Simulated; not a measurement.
**Ir: a γ-surface**

The task, for Ir: map the stacking-fault energy over a (1 1 1) plane.

Program: an electronic-structure code. Level of theory: DFT PBE, scalar-relativistic, plane waves, PAW. These are calculated values, not measurements.

**1. The system as given**

The structure is cubic, space group Fm-3m (No. 225). Conventional cell: a = 3.839 Å, b = 3.839 Å, c = 3.839 Å, α = 90.00°, β = 90.00°, γ = 90.00°. Around Ir (site symmetry m-3m) lie 12 Ir at 2.71 Å.

As a file:

```
CELL_PARAMETERS angstrom
1.91970 -1.91970 0.00000
1.91970 0.00000 -1.91970
7.67880 7.67880 7.67880
ATOMIC_POSITIONS crystal
Ir 0.66667 0.66667 0.16667
Ir 0.00000 0.00000 0.00000
Ir 0.33333 0.33333 0.33333
Ir 0.66667 0.66667 0.66667
Ir 0.00000 0.00000 0.50000
Ir 0.33333 0.33333 0.83333
```

The cell is taken as given, not relaxed at this level.

**2. Zero of energy**

The cell is repeated 6 times, 6 atoms in all. The reference gives a free energy of -71611.8392 eV, pressure 9.00 GPa, largest force 0.000 eV/Å and gap on the mesh none (metal). It was computed beforehand with the settings of the runs below.

**3. Next: a γ-surface**

The cut lies on the cell's a–b face, a (1 1 1) plane of area 6.38 Å², between layers 2.22 Å apart (Ir below, Ir above); the cell is 13.3 Å thick. Vector c is tilted by p·a + q·b with the atoms' Cartesian places fixed: one unrelaxed fault per cell.

**4. At p = 0.000, q = 0.333**

The input, input.yaml:

```yaml
crystal:
  lattice:
    - [1.9197, -1.9197, 0.0]
    - [1.9197, 0.0, -1.9197]
    - [8.3187, 7.6788, 7.0389]
  atoms:
    - { symbol: Ir, position: [0.6666666667, 0.6388944444, 0.0833166667] }
    - { symbol: Ir, position: [0.0, -0.30555, 0.91665] }
    - { symbol: Ir, position: [0.3333333333, 0.2500055556, 0.2499833333] }
    - { symbol: Ir, position: [0.6666666667, 0.4722277778, 0.5833166667] }
    - { symbol: Ir, position: [0.0, -0.1388833333, 0.41665] }
    - { symbol: Ir, position: [0.3333333333, 0.0833388889, 0.7499833333] }
basis:
  ecutwfc: 420
kpoints:
  mp_grid: { grid: [20, 20, 4] }
hamiltonian:
  xc: pbe
scf:
  occupations: { method: gaussian, width: 0.15 }
output:
  forces: true
  stress: true
  eigenvalues: true
```

Started as:

```
$ dft run input.yaml --threads 2 --pin off --max-ram 5120MiB --backend cpu --events-out ev --progress --plain --runs-dir out
```

The program printed, cut to the lines that bear on the results:

```text
Warning: RAYON_NUM_THREADS=2 ignored (pool sized by the plan → 2); use --threads N
[...]
Pseudopotentials: kind: paw
Pseudopotential: Ir, paw, valence charge 17, recommended cutoff 420 eV (normal), Ir.paw
Functional definition: PBE
[...]
Crystal: 6 atoms, lattice volume = 84.895 Å³
Basis set: ecut = 420 eV, 1681 PW (Γ), exchange–correlation on 40×40×180 points (8 copies of the dense FFT grid, shifted against one another)
Bands: 62, of which v1, the nominal top of the filled ones, is band 51 counted from 1 (50 counted from 0)
Symmetry: 2 space group operations
Space group: P-1 (ITA 2), of the structure as read, at distance tolerance 4.4e-5 Å
k-points: 804 of 1600
[...]
SCF iter   1: F=—  HF=-71611.178976 eV  |F-HF|=—  |Δ(HF+E_count)|=         —  Δρ=1.59e-2  dr2=2.86e0  ethr=1.77e-3  ⟨swp⟩=5.5  Hψ=163667  notcnv=0  defer=77
[...]
SCF iter   8: F=-71611.136147 eV  HF=-71611.136147 eV  |F-HF|=7.13e-9  |Δ(HF+E_count)|=   6.55e-9  Δρ=1.40e-6  dr2=7.81e-9  ethr=9.80e-11  ⟨swp⟩=7.5  Hψ=152295  notcnv=0
[...]
SCF converged after 8 iterations
Free energy (F): -71611.136147 eV
[...]
E sigma→0 (E₀):  -71611.106399 eV
Entropy (-TS):   -0.059498 eV (-9.916 meV/atom)
Fermi energy:    25.779367 eV
[...]
--- Forces (eV/Å), atoms counted from 1 ---
  atom   1  Ir     0.66533767     2.30505057     1.43692514
  atom   2  Ir    -0.66533767    -2.30505057    -1.43692514
  atom   3  Ir    -0.11361007     0.03194981     0.09047002
  atom   4  Ir     0.08103777    -0.05656792    -0.02111339
  atom   5  Ir    -0.08103777     0.05656792     0.02111339
  atom   6  Ir     0.11361007    -0.03194981    -0.09047002
[...]
--- Stress (GPa, compression-positive) ---
        6.998909       2.547118       0.441010
        2.547118      17.982170       6.773306
        0.441010       6.773305      14.193209
  P = ⅓ Tr σ = 13.0581 GPa (130.581 kbar)
--- Band table (eV; the first three rows and the last of 804) ---
[...]
```

Wall time 45 s (2 threads of Intel Xeon 6975P-C (Granite Rapids), shared host); peak memory 2.5 GiB.

**5. p = 0.333, q = 0.333**

The input, input.yaml:

```yaml
crystal:
  lattice:
    - [1.9197, -1.9197, 0.0]
    - [1.9197, 0.0, -1.9197]
    - [8.9586, 7.0389, 7.0389]
  atoms:
    - { symbol: Ir, position: [0.6388944444, 0.6388944444, 0.0833166667] }
    - { symbol: Ir, position: [-0.30555, -0.30555, 0.91665] }
    - { symbol: Ir, position: [0.2500055556, 0.2500055556, 0.2499833333] }
    - { symbol: Ir, position: [0.4722277778, 0.4722277778, 0.5833166667] }
    - { symbol: Ir, position: [-0.1388833333, -0.1388833333, 0.41665] }
    - { symbol: Ir, position: [0.0833388889, 0.0833388889, 0.7499833333] }
basis:
  ecutwfc: 420
kpoints:
  mp_grid: { grid: [20, 20, 4] }
hamiltonian:
  xc: pbe
scf:
  occupations: { method: gaussian, width: 0.15 }
output:
  forces: true
  stress: true
  eigenvalues: true
```

Started as:

```
$ dft run input.yaml --threads 2 --pin off --max-ram 5120MiB --backend cpu --events-out ev --progress --plain --runs-dir out
```

The program printed, cut to the lines that bear on the results:

```text
Warning: crystal.symmetry: narrowed to the stabiliser of the k-point mesh — unitary ops 12 → 4; excluded 8 operations that carry a point of the 20×20×4 mesh (shift [0, 0, 0]) off the mesh (the run samples exactly the mesh kpoints.mp_grid names, as under crystal.symmetry.detect: false, and [...]
Warning: RAYON_NUM_THREADS=2 ignored (pool sized by the plan → 2); use --threads N
[...]
[... 3 set-up lines as earlier in the session ...]
[...]
Crystal: 6 atoms, lattice volume = 84.895 Å³
Basis set: ecut = 420 eV, 1677 PW (Γ), exchange–correlation on 40×40×180 points (8 copies of the dense FFT grid, shifted against one another)
Bands: 62, of which v1, the nominal top of the filled ones, is band 51 counted from 1 (50 counted from 0)
Symmetry: 4 space group operations
k-points: 432 of 1600
[...]
SCF iter   1: F=—  HF=-71610.600295 eV  |F-HF|=—  |Δ(HF+E_count)|=         —  Δρ=8.72e-3  dr2=5.31e-1  ethr=1.77e-3  ⟨swp⟩=5.5  Hψ=88625  notcnv=0  defer=41
[...]
SCF iter   7: F=-71610.595910 eV  HF=-71610.595910 eV  |F-HF|=2.35e-8  |Δ(HF+E_count)|=   1.85e-8  Δρ=3.12e-6  dr2=2.93e-8  ethr=9.80e-11  ⟨swp⟩=8.2  Hψ=95777  notcnv=0
[...]
SCF converged after 7 iterations
Free energy (F): -71610.595910 eV
[...]
E sigma→0 (E₀):  -71610.569983 eV
Entropy (-TS):   -0.051854 eV (-8.642 meV/atom)
Fermi energy:    25.778979 eV
[...]
--- Forces (eV/Å), atoms counted from 1 ---
  atom   1  Ir     3.37360008     3.37359725     3.37359725
  atom   2  Ir    -3.37360008    -3.37359725    -3.37359725
  atom   3  Ir     0.04592387     0.04549909     0.04549909
  atom   4  Ir    -0.16334419    -0.16436764    -0.16436764
  atom   5  Ir     0.16334419     0.16436764     0.16436764
  atom   6  Ir    -0.04592387    -0.04549909    -0.04549909
[...]
--- Stress (GPa, compression-positive) ---
       18.447683       9.225048       9.225048
        9.225048      18.435117       9.230208
        9.225048       9.230208      18.435117
  P = ⅓ Tr σ = 18.4393 GPa (184.393 kbar)
--- Band table (eV; the first three rows and the last of 432) ---
[...]
```

Wall time 23 s (2 threads of Intel Xeon 6975P-C (Granite Rapids), shared host); peak memory 1.6 GiB.

**6. Point p = 0.667, q = 0.667**

The input, input.yaml:

```yaml
crystal:
  lattice:
    - [1.9197, -1.9197, 0.0]
    - [1.9197, 0.0, -1.9197]
    - [10.2384, 6.399, 6.399]
  atoms:
    - { symbol: Ir, position: [0.6111222222, 0.6111222222, 0.0833166667] }
    - { symbol: Ir, position: [-0.6111, -0.6111, 0.91665] }
    - { symbol: Ir, position: [0.1666777778, 0.1666777778, 0.2499833333] }
    - { symbol: Ir, position: [0.2777888889, 0.2777888889, 0.5833166667] }
    - { symbol: Ir, position: [-0.2777666667, -0.2777666667, 0.41665] }
    - { symbol: Ir, position: [-0.1666555556, -0.1666555556, 0.7499833333] }
basis:
  ecutwfc: 420
kpoints:
  mp_grid: { grid: [20, 20, 4] }
hamiltonian:
  xc: pbe
scf:
  occupations: { method: gaussian, width: 0.15 }
output:
  forces: true
  stress: true
  eigenvalues: true
```

Started as:

```
$ dft run input.yaml --threads 2 --pin off --max-ram 5120MiB --backend cpu --events-out ev --progress --plain --runs-dir out
```

The program printed, cut to the lines that bear on the results:

```text
Warning: crystal.symmetry: narrowed to the stabiliser of the k-point mesh — unitary ops 12 → 4; excluded 8 operations that carry a point of the 20×20×4 mesh (shift [0, 0, 0]) off the mesh (the run samples exactly the mesh kpoints.mp_grid names, as under crystal.symmetry.detect: false, and [...]
Warning: RAYON_NUM_THREADS=2 ignored (pool sized by the plan → 2); use --threads N
[...]
[... 3 set-up lines as earlier in the session ...]
[...]
Crystal: 6 atoms, lattice volume = 84.895 Å³
Basis set: ecut = 420 eV, 1677 PW (Γ), exchange–correlation on 40×40×192 points (8 copies of the dense FFT grid, shifted against one another)
Bands: 62, of which v1, the nominal top of the filled ones, is band 51 counted from 1 (50 counted from 0)
[... 1 set-up line as earlier in the session ...]
k-points: 432 of 1600
[...]
SCF iter   1: F=—  HF=-71611.668568 eV  |F-HF|=—  |Δ(HF+E_count)|=         —  Δρ=6.74e-3  dr2=2.37e-1  ethr=1.77e-3  ⟨swp⟩=5.5  Hψ=87926  notcnv=0  defer=37
[...]
SCF iter   7: F=-71611.676163 eV  HF=-71611.676163 eV  |F-HF|=3.55e-9  |Δ(HF+E_count)|=   5.22e-9  Δρ=1.69e-6  dr2=5.21e-9  ethr=9.46e-11  ⟨swp⟩=2.0  Hψ=73782  notcnv=0
[...]
SCF converged after 7 iterations
Free energy (F): -71611.676163 eV
[...]
E sigma→0 (E₀):  -71611.644737 eV
Entropy (-TS):   -0.062852 eV (-10.475 meV/atom)
Fermi energy:    25.829055 eV
[...]
--- Forces (eV/Å), atoms counted from 1 ---
  atom   1  Ir     0.14870919     0.14975906     0.14975906
  atom   2  Ir    -0.14870919    -0.14975906    -0.14975906
  atom   3  Ir     0.03502933     0.03447622     0.03447622
  atom   4  Ir     0.05616915     0.05580546     0.05580546
  atom   5  Ir    -0.05616915    -0.05580546    -0.05580546
  atom   6  Ir    -0.03502933    -0.03447622    -0.03447622
[...]
--- Stress (GPa, compression-positive) ---
        9.589389       0.055709       0.055709
        0.055709       9.578205       0.040593
        0.055709       0.040593       9.578205
  P = ⅓ Tr σ = 9.5819 GPa (95.819 kbar)
--- Band table (eV; the first three rows and the last of 432) ---
[...]
```

Run time: 26 s. Hardware: 2 threads of Intel Xeon 6975P-C (Granite Rapids), shared host; peak memory 1.6 GiB.

**7. At p = 0.000, q = 0.167**

The input, input.yaml:

```yaml
crystal:
  lattice:
    - [1.9197, -1.9197, 0.0]
    - [1.9197, 0.0, -1.9197]
    - [7.99875, 7.6788, 7.35885]
  atoms:
    - { symbol: Ir, position: [0.6666666667, 0.6527805556, 0.0833166667] }
    - { symbol: Ir, position: [0.0, -0.152775, 0.91665] }
    - { symbol: Ir, position: [0.3333333333, 0.2916694444, 0.2499833333] }
    - { symbol: Ir, position: [0.6666666667, 0.5694472222, 0.5833166667] }
    - { symbol: Ir, position: [0.0, -0.0694416667, 0.41665] }
    - { symbol: Ir, position: [0.3333333333, 0.2083361111, 0.7499833333] }
basis:
  ecutwfc: 420
kpoints:
  mp_grid: { grid: [20, 20, 4] }
hamiltonian:
  xc: pbe
scf:
  occupations: { method: gaussian, width: 0.15 }
output:
  forces: true
  stress: true
  eigenvalues: true
```

Started as:

```
$ dft run input.yaml --threads 2 --pin off --max-ram 5120MiB --backend cpu --events-out ev --progress --plain --runs-dir out
```

The program printed, cut to the lines that bear on the results:

```text
[...]
SCF converged after 7 iterations
Free energy (F): -71611.572598 eV
[...]
E sigma→0 (E₀):  -71611.544802 eV
Entropy (-TS):   -0.055593 eV (-9.266 meV/atom)
Fermi energy:    25.787506 eV
[...]
--- Forces (eV/Å), atoms counted from 1 ---
  atom   1  Ir    -0.22811057     0.90334924     0.94564031
  atom   2  Ir     0.22811057    -0.90334924    -0.94564031
  atom   3  Ir    -0.11391266    -0.00794850     0.09367996
  atom   4  Ir     0.06278798     0.01067991    -0.04547117
  atom   5  Ir    -0.06278798    -0.01067991     0.04547117
  atom   6  Ir     0.11391266     0.00794850    -0.09367996
[...]
--- Stress (GPa, compression-positive) ---
        5.489165      -1.314235      -0.162606
       -1.314235      11.968660       4.682494
       -0.162606       4.682494      13.878599
  P = ⅓ Tr σ = 10.4455 GPa (104.455 kbar)
--- Band table (eV; the first three rows and the last of 804) ---
[...]
```

It took 42 s on 2 threads of Intel Xeon 6975P-C (Granite Rapids), shared host; peak memory 2.5 GiB.

**8. At p = 0.000, q = 0.500**

The input, input.yaml:

```yaml
crystal:
  lattice:
    - [1.9197, -1.9197, 0.0]
    - [1.9197, 0.0, -1.9197]
    - [8.63865, 7.6788, 6.71895]
  atoms:
    - { symbol: Ir, position: [0.6666666667, 0.6250083333, 0.0833166667] }
    - { symbol: Ir, position: [0.0, -0.458325, 0.91665] }
    - { symbol: Ir, position: [0.3333333333, 0.2083416667, 0.2499833333] }
    - { symbol: Ir, position: [0.6666666667, 0.3750083333, 0.5833166667] }
    - { symbol: Ir, position: [0.0, -0.208325, 0.41665] }
    - { symbol: Ir, position: [0.3333333333, -0.0416583333, 0.7499833333] }
basis:
  ecutwfc: 420
kpoints:
  mp_grid: { grid: [20, 20, 4] }
hamiltonian:
  xc: pbe
scf:
  occupations: { method: gaussian, width: 0.15 }
output:
  forces: true
  stress: true
  eigenvalues: true
```

Started as:

```
$ dft run input.yaml --threads 2 --pin off --max-ram 5120MiB --backend cpu --events-out ev --progress --plain --runs-dir out
```

The program printed, cut to the lines that bear on the results:

```text
[...]
SCF converged after 8 iterations
Free energy (F): -71610.974138 eV
[...]
E sigma→0 (E₀):  -71610.944823 eV
Entropy (-TS):   -0.058629 eV (-9.772 meV/atom)
Fermi energy:    25.774326 eV
[...]
--- Forces (eV/Å), atoms counted from 1 ---
  atom   1  Ir     1.40864758     2.72254817     1.41068031
  atom   2  Ir    -1.40864758    -2.72254817    -1.41068031
  atom   3  Ir    -0.00699452     0.08959245    -0.00690829
  atom   4  Ir     0.06365931    -0.12773752     0.06351944
  atom   5  Ir    -0.06365931     0.12773752    -0.06351944
  atom   6  Ir     0.00699452    -0.08959245     0.00690829
[...]
--- Stress (GPa, compression-positive) ---
       10.828447       5.811390       1.261831
        5.811390      20.840583       5.809793
        1.261830       5.809793      10.832142
  P = ⅓ Tr σ = 14.1671 GPa (141.671 kbar)
--- Band table (eV; the first three rows and the last of 804) ---
[...]
```

Run time: 43 s. Hardware: 2 threads of Intel Xeon 6975P-C (Granite Rapids), shared host; peak memory 2.6 GiB.

**9. Point p = 0.167, q = 0.333**

The input, input.yaml:

```yaml
crystal:
  lattice:
    - [1.9197, -1.9197, 0.0]
    - [1.9197, 0.0, -1.9197]
    - [8.63865, 7.35885, 7.0389]
  atoms:
    - { symbol: Ir, position: [0.6527805556, 0.6388944444, 0.0833166667] }
    - { symbol: Ir, position: [-0.152775, -0.30555, 0.91665] }
    - { symbol: Ir, position: [0.2916694444, 0.2500055556, 0.2499833333] }
    - { symbol: Ir, position: [0.5694472222, 0.4722277778, 0.5833166667] }
    - { symbol: Ir, position: [-0.0694416667, -0.1388833333, 0.41665] }
    - { symbol: Ir, position: [0.2083361111, 0.0833388889, 0.7499833333] }
basis:
  ecutwfc: 420
kpoints:
  mp_grid: { grid: [20, 20, 4] }
hamiltonian:
  xc: pbe
scf:
  occupations: { method: gaussian, width: 0.15 }
output:
  forces: true
  stress: true
  eigenvalues: true
```

Started as:

```
$ dft run input.yaml --threads 2 --pin off --max-ram 5120MiB --backend cpu --events-out ev --progress --plain --runs-dir out
```

The program printed, cut to the lines that bear on the results:

```text
[...]
SCF converged after 7 iterations
Free energy (F): -71610.689048 eV
[...]
E sigma→0 (E₀):  -71610.660445 eV
Entropy (-TS):   -0.057205 eV (-9.534 meV/atom)
Fermi energy:    25.781889 eV
[...]
--- Forces (eV/Å), atoms counted from 1 ---
  atom   1  Ir     2.63402431     3.03482924     2.85504026
  atom   2  Ir    -2.63402431    -3.03482924    -2.85504026
  atom   3  Ir    -0.09267272     0.13202310     0.01601627
  atom   4  Ir    -0.02680004    -0.17643575    -0.08150645
  atom   5  Ir     0.02680004     0.17643575     0.08150645
  atom   6  Ir     0.09267272    -0.13202310    -0.01601627
[...]
--- Stress (GPa, compression-positive) ---
       13.988976       7.063254       5.364604
        7.063254      20.033425       9.462979
        5.364604       9.462979      16.849273
  P = ⅓ Tr σ = 16.9572 GPa (169.572 kbar)
--- Band table (eV; the first three rows and the last of 804) ---
[...]
```

Wall time 41 s (2 threads of Intel Xeon 6975P-C (Granite Rapids), shared host); peak memory 2.6 GiB.

**10. At p = 0.167, q = 0.667**

The input, input.yaml:

```yaml
crystal:
  lattice:
    - [1.9197, -1.9197, 0.0]
    - [1.9197, 0.0, -1.9197]
    - [9.27855, 7.35885, 6.399]
  atoms:
    - { symbol: Ir, position: [0.6527805556, 0.6111222222, 0.0833166667] }
    - { symbol: Ir, position: [-0.152775, -0.6111, 0.91665] }
    - { symbol: Ir, position: [0.2916694444, 0.1666777778, 0.2499833333] }
    - { symbol: Ir, position: [0.5694472222, 0.2777888889, 0.5833166667] }
    - { symbol: Ir, position: [-0.0694416667, -0.2777666667, 0.41665] }
    - { symbol: Ir, position: [0.2083361111, -0.1666555556, 0.7499833333] }
basis:
  ecutwfc: 420
kpoints:
  mp_grid: { grid: [20, 20, 4] }
hamiltonian:
  xc: pbe
scf:
  occupations: { method: gaussian, width: 0.15 }
output:
  forces: true
  stress: true
  eigenvalues: true
```

Started as:

```
$ dft run input.yaml --threads 2 --pin off --max-ram 5120MiB --backend cpu --events-out ev --progress --plain --runs-dir out
```

The program printed, cut to the lines that bear on the results:

```text
[...]
SCF converged after 8 iterations
Free energy (F): -71611.000335 eV
[...]
E sigma→0 (E₀):  -71610.971011 eV
Entropy (-TS):   -0.058648 eV (-9.775 meV/atom)
Fermi energy:    25.786439 eV
[...]
--- Forces (eV/Å), atoms counted from 1 ---
  atom   1  Ir     2.32477687     2.32565628     0.93703788
  atom   2  Ir    -2.32477687    -2.32565628    -0.93703788
  atom   3  Ir     0.07322596     0.07266652    -0.16295003
  atom   4  Ir    -0.03764049    -0.03807652     0.07413552
  atom   5  Ir     0.03764049     0.03807652    -0.07413552
  atom   6  Ir    -0.07322596    -0.07266652     0.16295003
[...]
--- Stress (GPa, compression-positive) ---
       17.285262       9.284680       1.695661
        9.284680      17.294988       1.696126
        1.695661       1.696126       7.651802
  P = ⅓ Tr σ = 14.0774 GPa (140.774 kbar)
--- Band table (eV; the first three rows and the last of 804) ---
[...]
```

It took 44 s on 2 threads of Intel Xeon 6975P-C (Granite Rapids), shared host; peak memory 2.6 GiB.

**11. At p = 0.333, q = 0.833**

The input, input.yaml:

```yaml
crystal:
  lattice:
    - [1.9197, -1.9197, 0.0]
    - [1.9197, 0.0, -1.9197]
    - [9.91845, 7.0389, 6.07905]
  atoms:
    - { symbol: Ir, position: [0.6388944444, 0.5972361111, 0.0833166667] }
    - { symbol: Ir, position: [-0.30555, -0.763875, 0.91665] }
    - { symbol: Ir, position: [0.2500055556, 0.1250138889, 0.2499833333] }
    - { symbol: Ir, position: [0.4722277778, 0.1805694444, 0.5833166667] }
    - { symbol: Ir, position: [-0.1388833333, -0.3472083333, 0.41665] }
    - { symbol: Ir, position: [0.0833388889, -0.2916527778, 0.7499833333] }
basis:
  ecutwfc: 420
kpoints:
  mp_grid: { grid: [20, 20, 4] }
hamiltonian:
  xc: pbe
scf:
  occupations: { method: gaussian, width: 0.15 }
output:
  forces: true
  stress: true
  eigenvalues: true
```

Started as:

```
$ dft run input.yaml --threads 2 --pin off --max-ram 5120MiB --backend cpu --events-out ev --progress --plain --runs-dir out
```

The program printed, cut to the lines that bear on the results:

```text
Warning: crystal.symmetry: narrowed to the stabiliser of the k-point mesh — unitary ops 4 → 2; excluded 2 operations that carry a point of the 20×20×4 mesh (shift [0, 0, 0]) off the mesh (the run samples exactly the mesh kpoints.mp_grid names, as under crystal.symmetry.detect: false, and [...]
Warning: RAYON_NUM_THREADS=2 ignored (pool sized by the plan → 2); use --threads N
[...]
[... 3 set-up lines as earlier in the session ...]
[...]
Crystal: 6 atoms, lattice volume = 84.895 Å³
Basis set: ecut = 420 eV, 1669 PW (Γ), exchange–correlation on 40×40×192 points (8 copies of the dense FFT grid, shifted against one another)
Bands: 62, of which v1, the nominal top of the filled ones, is band 51 counted from 1 (50 counted from 0)
[... 1 set-up line as earlier in the session ...]
k-points: 804 of 1600
[...]
SCF iter   1: F=—  HF=-71611.518591 eV  |F-HF|=—  |Δ(HF+E_count)|=         —  Δρ=1.15e-2  dr2=1.22e0  ethr=1.77e-3  ⟨swp⟩=5.5  Hψ=163383  notcnv=0  defer=75
[...]
SCF iter   7: F=-71611.503558 eV  HF=-71611.503558 eV  |F-HF|=4.81e-8  |Δ(HF+E_count)|=   3.39e-8  Δρ=3.25e-6  dr2=5.36e-8  ethr=9.80e-11  ⟨swp⟩=8.2  Hψ=176834  notcnv=0
[...]
SCF converged after 7 iterations
Free energy (F): -71611.503558 eV
[...]
E sigma→0 (E₀):  -71611.474807 eV
Entropy (-TS):   -0.057501 eV (-9.584 meV/atom)
Fermi energy:    25.776432 eV
[...]
--- Forces (eV/Å), atoms counted from 1 ---
  atom   1  Ir     0.63642217     0.57030869     0.63697563
  atom   2  Ir    -0.63642217    -0.57030869    -0.63697563
  atom   3  Ir    -0.06014453     0.17125628    -0.06061318
  atom   4  Ir     0.04097589    -0.04227034     0.04059053
  atom   5  Ir    -0.04097589     0.04227034    -0.04059053
  atom   6  Ir     0.06014453    -0.17125628     0.06061318
[...]
--- Stress (GPa, compression-positive) ---
        9.564420       1.755812       0.252625
        1.755812      13.084694       1.749865
        0.252625       1.749865       9.538476
  P = ⅓ Tr σ = 10.7292 GPa (107.292 kbar)
--- Band table (eV; the first three rows and the last of 804) ---
[...]
```

Run time: 42 s. Hardware: 2 threads of Intel Xeon 6975P-C (Granite Rapids), shared host; peak memory 2.6 GiB.

(Part 1 of 2 ends here.)
